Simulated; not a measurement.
# CO on a TiAl(101) slab cut from the P4/mmm phase: a line through a two-coordinate scan, part 2 of 4

One line of a two-coordinate grid on CO on a TiAl(101) slab cut from the P4/mmm phase (12 atoms of substrate and one adsorbate in a 2 × 1 cell): position of C13 along the second surface vector, from above Al11 is varied, at position of C13 along the first surface vector, from above Al11 = 0.167.

DFT PBE, scalar-relativistic, plane waves, PAW. Earlier steps stand in the parts before.

## Step 4: Grid point (1/6, 1/6) of the map's two axes

input.yaml

```yaml
crystal:
  lattice:
    - [5.6441828185, 0.0, 0.0]
    - [0.0, 4.9582470464, 0.0]
    - [0.0, 0.0, 21.3373158495]
  atoms:
    - { symbol: Ti, position: [0.0, 0.3239558521, 0.1874650039] }
    - { symbol: Ti, position: [0.5, 0.3239558521, 0.1874650039] }
    - { symbol: Al, position: [0.25, 0.8239558521, 0.1874650039] }
    - { symbol: Al, position: [0.75, 0.8239558521, 0.1874650039] }
    - { symbol: Ti, position: [0.0, 0.6377058009, 0.2955249637] }
    - { symbol: Ti, position: [0.5, 0.6377058009, 0.2955249637] }
    - { symbol: Al, position: [0.25, 0.140217807, 0.2945495963] }
    - { symbol: Al, position: [0.75, 0.140217807, 0.2945495963] }
    - { symbol: Ti, position: [0.0, 0.9595688062, 0.3998010289] }
    - { symbol: Ti, position: [0.5, 0.9595688062, 0.3998010289] }
    - { symbol: Al, position: [0.25, 0.4566105095, 0.407141925] }
    - { symbol: Al, position: [0.75, 0.4566105095, 0.407141925] }
    - { symbol: C, position: [0.3333333333, 0.6232771761, 0.4896202863] }
    - { symbol: O, position: [0.3333333333, 0.6232771761, 0.5435164749] }
basis:
  ecutwfc: 420
kpoints:
  mp_grid: { grid: [5, 6, 1] }
hamiltonian:
  xc: pbe
scf:
  occupations: { method: gaussian, width: 0.1 }
output:
  forces: true
  eigenvalues: true
relax:
  adjacent_minimum: "off"
  f_tol: 0.025
  max_steps: 16
  constraints:
    - { sites: [0, 1, 2, 3, 4, 5, 6, 7, 8, 9, 10, 11] }
    - { sites: [12, 13], fix: xy }
efield:
  axis: 3
  dipole_correction: true
  ramp_width: 0.04
```

Launch:

```
$ dft run input.yaml --threads 4 --pin off --max-ram 12288MiB --backend cpu --events-out ev --progress --plain --runs-dir out
```

The log of the run:

```text
Warning: RAYON_NUM_THREADS=4 ignored (pool sized by the plan → 4); use --threads N
Engine: dft, aarch64-unknown-linux-gnu
Pseudopotentials: kind: paw
Pseudopotential: Ti, paw, valence charge 12, recommended cutoff 420 eV (normal), Ti.paw
Pseudopotential: Al, paw, valence charge 3, recommended cutoff 420 eV (normal), Al.paw
Pseudopotential: C, paw, valence charge 4, recommended cutoff 420 eV (normal), C.paw
Pseudopotential: O, paw, valence charge 6, recommended cutoff 420 eV (normal), O.paw
Functional definition: PBE
  parameter kappa = 0.804
  parameter beta = 0.06672455060314922
  exchange = pbe_x(kappa = kappa, mu = beta*pi^2/3)
  correlation = pbe_c(beta = beta)
Crystal: 14 atoms, lattice volume = 597.130 Å³
Basis set: ecut = 420 eV, 11749 PW (Γ), exchange–correlation on 80×72×288 points (8 copies of the dense FFT grid, shifted against one another)
Bands: 64, of which v1, the nominal top of the filled ones, is band 50 counted from 1 (49 counted from 0)
Symmetry: 1 space group operations
Space group: P1 (ITA 1), of the structure as read, at distance tolerance 8.4e-5 Å
k-points: 16 of 30 (time reversal used)
Non-local potential: Ti, projectors of the file, l = 0: 3, l = 1: 2, l = 2: 3, l = 3: 1
Non-local potential: Al, projectors of the file, l = 0: 2, l = 1: 2, l = 2: 1
Non-local potential: C, projectors of the file, l = 0: 2, l = 1: 2, l = 2: 1
Non-local potential: O, projectors of the file, l = 0: 2, l = 1: 2, l = 2: 1
PAW form: soft (Blöchl's): semilocal exchange-correlation on the pseudo side does not see the compensation charge
PAW one-centre angular grid: Ti, 590 points (default); XC on 64 Gauss nodes
PAW one-centre angular grid: Al, 110 points (default); XC on 64 Gauss nodes
PAW one-centre angular grid: C, 110 points (default); XC on 64 Gauss nodes
PAW one-centre angular grid: O, 110 points (default); XC on 64 Gauss nodes
Initial density: superposition of atomic densities (neutral atoms: chi_scale 0, normalization atom), corrected by the library's trained network
Initial wavefunctions: pseudopotential atomic-orbital guess
Functional: x = pbe(κ = 0.804, μ = 0.2195149727645171), c = pbe(β = 0.06672455060314922)
SCF iter   1: F=—  HF=-19038.992339 eV  |F-HF|=—  |Δ(HF+E_count)|=         —  Δρ=7.01e-3  dr2=1.54e0  ethr=1.77e-3  p=-0.146 e·Å  D=-4.42e-2 V/Å  ΔV_dip=0.94 eV  dr2_dipole=1.50e-1  V_vac-E_F(+/−)=5.31/4.37 eV  ⟨swp⟩=7.4  Hψ=4942  notcnv=0
efield: sawtooth ramp at fractional position 0.8455 (placed from the atoms, in the widest stretch of the axis that holds none; the zero of the levels goes with the place), width 0.0400; the density the first Hamiltonian is built on has a dipole p = -0.146 e·Å; the dipole correction subtracts the counter field D = -4.42e-2 V/Å, which shifts the + side's vacuum level by +0.94 eV against the − side's; the planar-averaged density in the ramp window peaks in size at 2.0e-5 e/Å³
preconditioner: auto → LDOS  [metal: Δε(μ)=0.034 eV  Ē_g=4.311 eV  σ=0.100 eV  W_gap=0.19  n_scr=84 (ndim 8)  ℏωp=10.7 eV  f_vac=0.545  D(μ)=13.06/eV (n_scr^D=84)  β→1.0]
SCF iter   2: F=—  HF=-19038.945393 eV  |F-HF|=—  |Δ(HF+E_count)|=   4.69e-2  Δρ=2.99e-3  dr2=1.72e-1  ethr=1.54e-3  p=-0.101 e·Å  D=-3.07e-2 V/Å  ΔV_dip=0.66 eV  dr2_dipole=7.72e-3  V_vac-E_F(+/−)=4.83/4.17 eV  ⟨swp⟩=1.8  Hψ=1237  notcnv=0  defer=21
SCF iter   3: F=—  HF=-19038.943344 eV  |F-HF|=—  |Δ(HF+E_count)|=   2.05e-3  Δρ=8.18e-4  dr2=1.10e-2  ethr=1.72e-4  p=-0.106 e·Å  D=-3.23e-2 V/Å  ΔV_dip=0.69 eV  dr2_dipole=3.39e-4  V_vac-E_F(+/−)=4.89/4.20 eV  ⟨swp⟩=2.1  Hψ=1140  notcnv=0  defer=64
SCF iter   4: F=—  HF=-19038.943336 eV  |F-HF|=—  |Δ(HF+E_count)|=   7.70e-6  Δρ=1.84e-4  dr2=3.05e-4  ethr=1.10e-5  p=-0.105 e·Å  D=-3.19e-2 V/Å  ΔV_dip=0.68 eV  dr2_dipole=5.44e-5  V_vac-E_F(+/−)=4.87/4.19 eV  ⟨swp⟩=1.9  Hψ=1287  notcnv=0  defer=28
SCF iter   5: F=—  HF=-19038.943528 eV  |F-HF|=—  |Δ(HF+E_count)|=   1.92e-4  Δρ=7.94e-5  dr2=3.90e-5  ethr=3.05e-7  p=-0.105 e·Å  D=-3.18e-2 V/Å  ΔV_dip=0.68 eV  dr2_dipole=3.53e-7  V_vac-E_F(+/−)=4.87/4.19 eV  ⟨swp⟩=2.2  Hψ=1447  notcnv=0  defer=28
SCF iter   6: F=-19038.943566 eV  HF=-19038.943559 eV  |F-HF|=6.97e-6  |Δ(HF+E_count)|=   3.09e-5  Δρ=3.35e-5  dr2=4.60e-6  ethr=1.56e-8  p=-0.105 e·Å  D=-3.18e-2 V/Å  ΔV_dip=0.68 eV  dr2_dipole=9.17e-8  V_vac-E_F(+/−)=4.87/4.19 eV  ⟨swp⟩=16.2  Hψ=5100  notcnv=0
SCF 1 converged in 6 iterations: F = -19038.943566 eV  dr2 = 4.60e-6
relax step   1: F+E_penalty+E_count = -19038.94356605 eV  Δ(F+E_penalty+E_count) = +0.000e0 eV  max|allowed force component| = 1.797e0 eV/Å  Δτ_max = 0.0000 Å  (6 SCF iters, dr2 threshold 1.56e-5 eV, accepted)
Initial density: handed on by an earlier stage of this run
Initial wavefunctions: those handed on with the density
iter 1 solved again at ethr=9.11e-6 eV; its pass at ethr=3.10e-3 eV (dr2=9.11e-3 eV) is discarded
SCF iter   1: F=—  HF=-19038.961823 eV  |F-HF|=—  |Δ(HF+E_count)|=         —  Δρ=1.29e-3  dr2=7.91e-3  ethr=9.11e-6  p=-0.105 e·Å  D=-3.18e-2 V/Å  ΔV_dip=0.68 eV  dr2_dipole=1.56e-3  V_vac-E_F(+/−)=4.87/4.19 eV  ⟨swp⟩=2.0  Hψ=2624  notcnv=0  defer=5
efield: sawtooth ramp at fractional position 0.8455 (handed on by an earlier solve), width 0.0400; the density the first Hamiltonian is built on has a dipole p = -0.105 e·Å; the dipole correction subtracts the counter field D = -3.18e-2 V/Å, which shifts the + side's vacuum level by +0.68 eV against the − side's; the planar-averaged density in the ramp window peaks in size at 5.6e-6 e/Å³
preconditioner: auto → LDOS  [metal: Δε(μ)=0.033 eV  Ē_g=4.302 eV  σ=0.100 eV  W_gap=0.19  n_scr=84 (ndim 8)  ℏωp=10.7 eV  f_vac=0.545  D(μ)=15.30/eV (n_scr^D=98)  β→1.0]
SCF iter   2: F=—  HF=-19038.960192 eV  |F-HF|=—  |Δ(HF+E_count)|=   1.63e-3  Δρ=4.87e-4  dr2=1.66e-3  ethr=7.91e-6  p=-0.123 e·Å  D=-3.71e-2 V/Å  ΔV_dip=0.79 eV  dr2_dipole=1.36e-6  V_vac-E_F(+/−)=4.99/4.19 eV  ⟨swp⟩=3.0  Hψ=1402  notcnv=0  defer=5
SCF iter   3: F=—  HF=-19038.959825 eV  |F-HF|=—  |Δ(HF+E_count)|=   3.67e-4  Δρ=1.03e-4  dr2=7.70e-5  ethr=1.66e-6  p=-0.119 e·Å  D=-3.59e-2 V/Å  ΔV_dip=0.77 eV  dr2_dipole=4.72e-6  V_vac-E_F(+/−)=4.96/4.19 eV  ⟨swp⟩=3.0  Hψ=1387  notcnv=0  defer=5
SCF iter   4: F=-19038.959849 eV  HF=-19038.959840 eV  |F-HF|=8.70e-6  |Δ(HF+E_count)|=   1.55e-5  Δρ=2.50e-5  dr2=4.75e-6  ethr=7.70e-8  p=-0.119 e·Å  D=-3.61e-2 V/Å  ΔV_dip=0.77 eV  dr2_dipole=5.76e-8  V_vac-E_F(+/−)=4.96/4.19 eV  ⟨swp⟩=12.5  Hψ=4518  notcnv=0
SCF 2 converged in 4 iterations: F = -19038.959849 eV  dr2 = 4.75e-6
relax step   2: F+E_penalty+E_count = -19038.95984885 eV  Δ(F+E_penalty+E_count) = -1.628e-2 eV  max|allowed force component| = 2.719e-1 eV/Å  Δτ_max = 0.0237 Å  (4 SCF iters, dr2 threshold 1.00e-4 eV, accepted)
SCF iter   1: F=—  HF=-19038.960235 eV  |F-HF|=—  |Δ(HF+E_count)|=         —  Δρ=1.95e-4  dr2=3.15e-4  ethr=1.21e-6  p=-0.119 e·Å  D=-3.61e-2 V/Å  ΔV_dip=0.77 eV  dr2_dipole=9.91e-5  V_vac-E_F(+/−)=4.96/4.19 eV  ⟨swp⟩=3.0  Hψ=1619  notcnv=0
efield: sawtooth ramp at fractional position 0.8455 (handed on by an earlier solve), width 0.0400; the density the first Hamiltonian is built on has a dipole p = -0.119 e·Å; the dipole correction subtracts the counter field D = -3.61e-2 V/Å, which shifts the + side's vacuum level by +0.77 eV against the − side's; the planar-averaged density in the ramp window peaks in size at 5.8e-6 e/Å³
preconditioner: auto → LDOS  [metal: Δε(μ)=0.032 eV  Ē_g=4.296 eV  σ=0.100 eV  W_gap=0.18  n_scr=84 (ndim 8)  ℏωp=10.7 eV  f_vac=0.545  D(μ)=15.28/eV (n_scr^D=98)  β→1.0]
SCF iter   2: F=—  HF=-19038.960248 eV  |F-HF|=—  |Δ(HF+E_count)|=   1.32e-5  Δρ=8.24e-5  dr2=4.21e-5  ethr=3.15e-7  p=-0.123 e·Å  D=-3.72e-2 V/Å  ΔV_dip=0.79 eV  dr2_dipole=5.62e-7  V_vac-E_F(+/−)=4.99/4.19 eV  ⟨swp⟩=3.0  Hψ=1607  notcnv=0
SCF iter   3: F=-19038.960246 eV  HF=-19038.960244 eV  |F-HF|=2.34e-6  |Δ(HF+E_count)|=   4.21e-6  Δρ=1.78e-5  dr2=2.99e-6  ethr=4.62e-9  p=-0.122 e·Å  D=-3.70e-2 V/Å  ΔV_dip=0.79 eV  dr2_dipole=3.32e-8  V_vac-E_F(+/−)=4.98/4.19 eV  ⟨swp⟩=8.3  Hψ=4937  notcnv=0
SCF 3 converged in 3 iterations: F = -19038.960246 eV  dr2 = 2.99e-6
relax step   3: F+E_penalty+E_count = -19038.96024621 eV  Δ(F+E_penalty+E_count) = -3.974e-4 eV  max|allowed force component| = 2.819e-2 eV/Å  Δτ_max = 0.0031 Å  (3 SCF iters, dr2 threshold 4.62e-6 eV, accepted)
SCF iter   1: F=—  HF=-19038.960122 eV  |F-HF|=—  |Δ(HF+E_count)|=         —  Δρ=4.66e-5  dr2=2.12e-5  ethr=1.61e-7  p=-0.122 e·Å  D=-3.70e-2 V/Å  ΔV_dip=0.79 eV  dr2_dipole=5.49e-6  V_vac-E_F(+/−)=4.98/4.19 eV  ⟨swp⟩=2.0  Hψ=1415  notcnv=0
efield: sawtooth ramp at fractional position 0.8455 (handed on by an earlier solve), width 0.0400; the density the first Hamiltonian is built on has a dipole p = -0.122 e·Å; the dipole correction subtracts the counter field D = -3.70e-2 V/Å, which shifts the + side's vacuum level by +0.79 eV against the − side's; the planar-averaged density in the ramp window peaks in size at 5.7e-6 e/Å³
preconditioner: auto → LDOS  [metal: Δε(μ)=0.032 eV  Ē_g=4.295 eV  σ=0.100 eV  W_gap=0.18  n_scr=84 (ndim 8)  ℏωp=10.7 eV  f_vac=0.545  D(μ)=15.28/eV (n_scr^D=98)  β→1.0]
SCF iter   2: F=—  HF=-19038.960252 eV  |F-HF|=—  |Δ(HF+E_count)|=   1.31e-4  Δρ=1.66e-5  dr2=2.44e-6  ethr=2.12e-8  p=-0.122 e·Å  D=-3.71e-2 V/Å  ΔV_dip=0.79 eV  dr2_dipole=9.23e-8  V_vac-E_F(+/−)=4.98/4.19 eV  ⟨swp⟩=2.0  Hψ=1485  notcnv=0
SCF iter   3: F=—  HF=-19038.960254 eV  |F-HF|=—  |Δ(HF+E_count)|=   1.32e-6  Δρ=5.19e-6  dr2=3.25e-7  ethr=2.44e-9  p=-0.122 e·Å  D=-3.71e-2 V/Å  ΔV_dip=0.79 eV  dr2_dipole=1.40e-10  V_vac-E_F(+/−)=4.98/4.19 eV  ⟨swp⟩=2.3  Hψ=1494  notcnv=0
SCF iter   4: F=-19038.960254 eV  HF=-19038.960254 eV  |F-HF|=1.47e-7  |Δ(HF+E_count)|=   3.69e-7  Δρ=1.51e-6  dr2=2.48e-8  ethr=1.00e-10  p=-0.122 e·Å  D=-3.71e-2 V/Å  ΔV_dip=0.79 eV  dr2_dipole=2.38e-9  V_vac-E_F(+/−)=4.98/4.19 eV  ⟨swp⟩=7.3  Hψ=3916  notcnv=0
SCF 4 converged in 4 iterations: F = -19038.960254 eV  dr2 = 2.48e-8
relax step   4: F+E_penalty+E_count = -19038.96025433 eV  Δ(F+E_penalty+E_count) = -8.124e-6 eV  max|allowed force component| = 3.706e-3 eV/Å  Δτ_max = 0.0006 Å  (4 SCF iters, accepted)
SCF converged after 4 iterations
Free energy (F): -19038.960254 eV
Harris-Foulkes:  -19038.960254 eV  (|F-HF|=1.47e-7)
Internal energy: -19038.883869 eV  (E = F + TS)
E sigma→0 (E₀):  -19038.922062 eV
Entropy (-TS):   -0.076385 eV (-5.456 meV/atom)
Fermi energy:    0.924124 eV
Dipole field:    D = -0.037054 V/Å  (p = -0.122276 e·Å, saw-weighted, corrected)
Work function:   Φ+ = 4.9839 eV   Φ− = 4.1933 eV
Levels:          The Fermi level and band energies are counted from a zero that moves with the ramp; work functions are not
--- Per-component energies (eV) ---
  E_band       = -1986.122780
  E_kinetic    = 2023.875556
  E_local      = -52610.539108  (includes V_loc(G=0)·N_el)
  E_nonlocal   = 194.401111
  E_hartree    = 25275.553272
  E_xc         = -936.709365
  E_vxc        = -1047.543541  (∫ρ·V_xc dr)
  E_paw        = -9350.045445  (= ΣΔE_a)
  E_vpaw       = -1093.633814  (= ΣTr[D̂ρ^β])
  E_aug_tail   = 0.003183  (compensation charges beyond the density's cutoff)
  E_efield     = 0.002265  (sawtooth field / dipole correction)
  E_vefield    = -3.789408  (∫n·V_field dr)
  E_ewald      = 16364.574661
  E_smearing   = -0.076385  (= −TS)
  E_closure    = 0.000000  (closes the sum)
  Σ components = -19038.960254   (vs F -19038.960254, Δ=0.00e0)
--- Forces (eV/Å), atoms counted from 1 ---
  atom   1  Ti    -0.00539484     0.02950226     0.26833389
  atom   2  Ti    -0.00392399     0.00314947     0.23809684
  atom   3  Al     0.00262495     0.04809965    -0.28069262
  atom   4  Al     0.00171515     0.00716656    -0.29249304
  atom   5  Ti     0.07104989    -0.05611070     0.22271829
  atom   6  Ti    -0.02596452    -0.07803954     0.23104258
  atom   7  Al     0.00302944    -0.10377862    -0.05858303
  atom   8  Al     0.01354624    -0.00567527    -0.03110067
  atom   9  Ti    -0.21176366     0.32017482    -0.00347133
  atom  10  Ti    -0.07026609    -0.15867214     0.41670612
  atom  11  Al    -0.09690468    -0.50956015    -0.67240398
  atom  12  Al     0.00830146    -0.11212673    -0.03252264
  atom  13  C      0.31108961     0.43784447    -0.00370628
  atom  14  O      0.00287171     0.17802724    -0.00207864
  max |Σ_I F_I| component: 1.55e-4 eV/Å
--- Band table (eV; the first three rows and the last of 16) ---
  k-point 0: bands = ["-55.9576", "-55.9012", "-55.8880", "-55.8172", "-55.5538", "-55.4937", "-32.4022", "-32.3491", "-32.3424", "-32.2951", "-32.2612", "-32.2521", "-32.2161", "-32.1874", "-32.1609", "-32.1093", "-31.9974", "-31.9624", "-31.9023", "-31.8380", "-31.7858", "-31.7072", "-31.6584", "-31.5326", "-22.8447", "-9.1085", "-7.5125", "-6.6416", "-5.8458", "-5.7871", "-5.3474", "-3.8941", "-3.3289", "-3.0219", "-2.3602", "-1.7751", "-1.3913", "-1.2851", "-1.2379", "-1.2221", "-0.9238", "-0.7538", "-0.6703", "-0.4464", "-0.0795", "0.1560", "0.2050", "0.4036", "0.5165", "0.6781", "0.9478", "1.0650", "1.5622", "1.6505", "1.9301", "1.9715", "2.1479", "2.2283", "2.5540", "2.7842", "2.8389", "2.8721", "2.9704", "3.0228"]
  k-point 1: bands = ["-55.9576", "-55.9012", "-55.8880", "-55.8172", "-55.5538", "-55.4937", "-32.4025", "-32.3492", "-32.3425", "-32.2950", "-32.2612", "-32.2525", "-32.2162", "-32.1877", "-32.1613", "-32.1095", "-31.9974", "-31.9622", "-31.9021", "-31.8380", "-31.7858", "-31.7072", "-31.6583", "-31.5326", "-22.8445", "-9.0874", "-7.3717", "-6.5888", "-5.8416", "-5.8003", "-5.3042", "-3.8934", "-3.3826", "-2.8602", "-2.4221", "-2.3144", "-1.6869", "-1.5994", "-1.3871", "-1.0789", "-0.7297", "-0.6112", "-0.4438", "-0.2417", "0.0548", "0.1547", "0.2801", "0.4667", "0.5782", "0.6808", "0.8635", "1.1686", "1.3836", "1.5505", "1.8193", "1.9637", "2.0413", "2.3002", "2.4202", "2.7098", "2.7734", "2.8096", "2.9423", "3.0214"]
  k-point 2: bands = ["-55.9575", "-55.9012", "-55.8879", "-55.8172", "-55.5538", "-55.4938", "-32.4030", "-32.3495", "-32.3425", "-32.2947", "-32.2613", "-32.2535", "-32.2166", "-32.1884", "-32.1622", "-32.1099", "-31.9973", "-31.9619", "-31.9017", "-31.8380", "-31.7858", "-31.7071", "-31.6582", "-31.5326", "-22.8441", "-9.0470", "-6.9975", "-6.4795", "-5.8450", "-5.8187", "-5.2980", "-3.9859", "-3.4895", "-3.0455", "-2.4832", "-2.4134", "-2.0911", "-1.8206", "-1.4027", "-1.0266", "-0.7099", "-0.6076", "-0.4327", "0.0849", "0.2116", "0.3378", "0.4295", "0.5917", "0.6567", "0.8218", "0.9163", "1.1927", "1.2488", "1.4276", "1.4799", "1.7831", "1.8966", "1.9953", "2.0355", "2.5353", "2.6916", "2.7559", "2.8417", "2.9218"]
  k-point 15: bands = ["-55.9383", "-55.9206", "-55.8756", "-55.8297", "-55.5363", "-55.5114", "-32.3848", "-32.3657", "-32.3324", "-32.2512", "-32.2248", "-32.2075", "-32.1495", "-32.1400", "-32.1301", "-32.0847", "-31.9986", "-31.9464", "-31.9445", "-31.9186", "-31.8401", "-31.6955", "-31.6914", "-31.6739", "-22.8444", "-9.0436", "-6.7988", "-6.3533", "-5.9329", "-5.7965", "-5.6196", "-4.8770", "-4.1718", "-3.4293", "-2.6457", "-1.7447", "-1.2771", "-1.0672", "-0.8178", "-0.4958", "-0.3404", "-0.3071", "-0.1381", "0.0083", "0.2906", "0.3954", "0.5209", "0.7385", "0.8204", "0.9114", "1.0122", "1.1448", "1.2931", "1.4870", "1.6337", "1.7315", "1.8142", "2.0236", "2.2455", "2.4457", "2.4665", "2.5471", "2.7107", "2.8868"]
--- Relaxed structure (4 steps of the walk, 4 accepted, 0 SCFs on fresh bases) ---
  F+E_penalty+E_count = -19038.96025433 eV   max|allowed force component| = 3.706e-3 eV/Å
  atoms:
    - { symbol: Ti, position: [0.0, 0.32395585210000005, 0.18746500390000004] }
    - { symbol: Ti, position: [0.5, 0.32395585210000005, 0.18746500390000004] }
    - { symbol: Al, position: [0.25, 0.8239558521000001, 0.18746500390000004] }
    - { symbol: Al, position: [0.7500000000000001, 0.8239558521000001, 0.18746500390000004] }
    - { symbol: Ti, position: [0.0, 0.6377058009000002, 0.29552496370000003] }
    - { symbol: Ti, position: [0.5, 0.6377058009000002, 0.29552496370000003] }
    - { symbol: Al, position: [0.25, 0.14021780700000006, 0.29454959630000005] }
    - { symbol: Al, position: [0.7500000000000001, 0.14021780700000006, 0.29454959630000005] }
    - { symbol: Ti, position: [0.0, 0.9595688062000002, 0.39980102890000013] }
    - { symbol: Ti, position: [0.5, 0.9595688062000002, 0.39980102890000013] }
    - { symbol: Al, position: [0.25, 0.4566105095000001, 0.4071419250000001] }
    - { symbol: Al, position: [0.7500000000000001, 0.4566105095000001, 0.4071419250000001] }
    - { symbol: C, position: [0.3333333333, 0.6232771761000002, 0.4899991786797734] }
    - { symbol: O, position: [0.3333333333, 0.6232771761000002, 0.5447551469358503] }
```

Run time: 57 s. Hardware: 4 threads of Arm Neoverse V1, shared host; peak memory 1.4 GiB.

The steps of the relaxation:

| step | energy from step 1 (eV/cell) | largest force component (eV/Å) |
| --- | --- | --- |
| 1 | 0.0000 | 1.7975 |
| 2 | -0.0163 | 0.2719 |
| 3 | -0.0167 | 0.0282 |
| 4 | -0.0167 | 0.0037 |

Step 1 is the start.

This gives work function 4.98 eV (top face), 4.19 eV (bottom face); dipole along +c -0.122 e·Å per cell.

(Continued in part 3 of 4.)
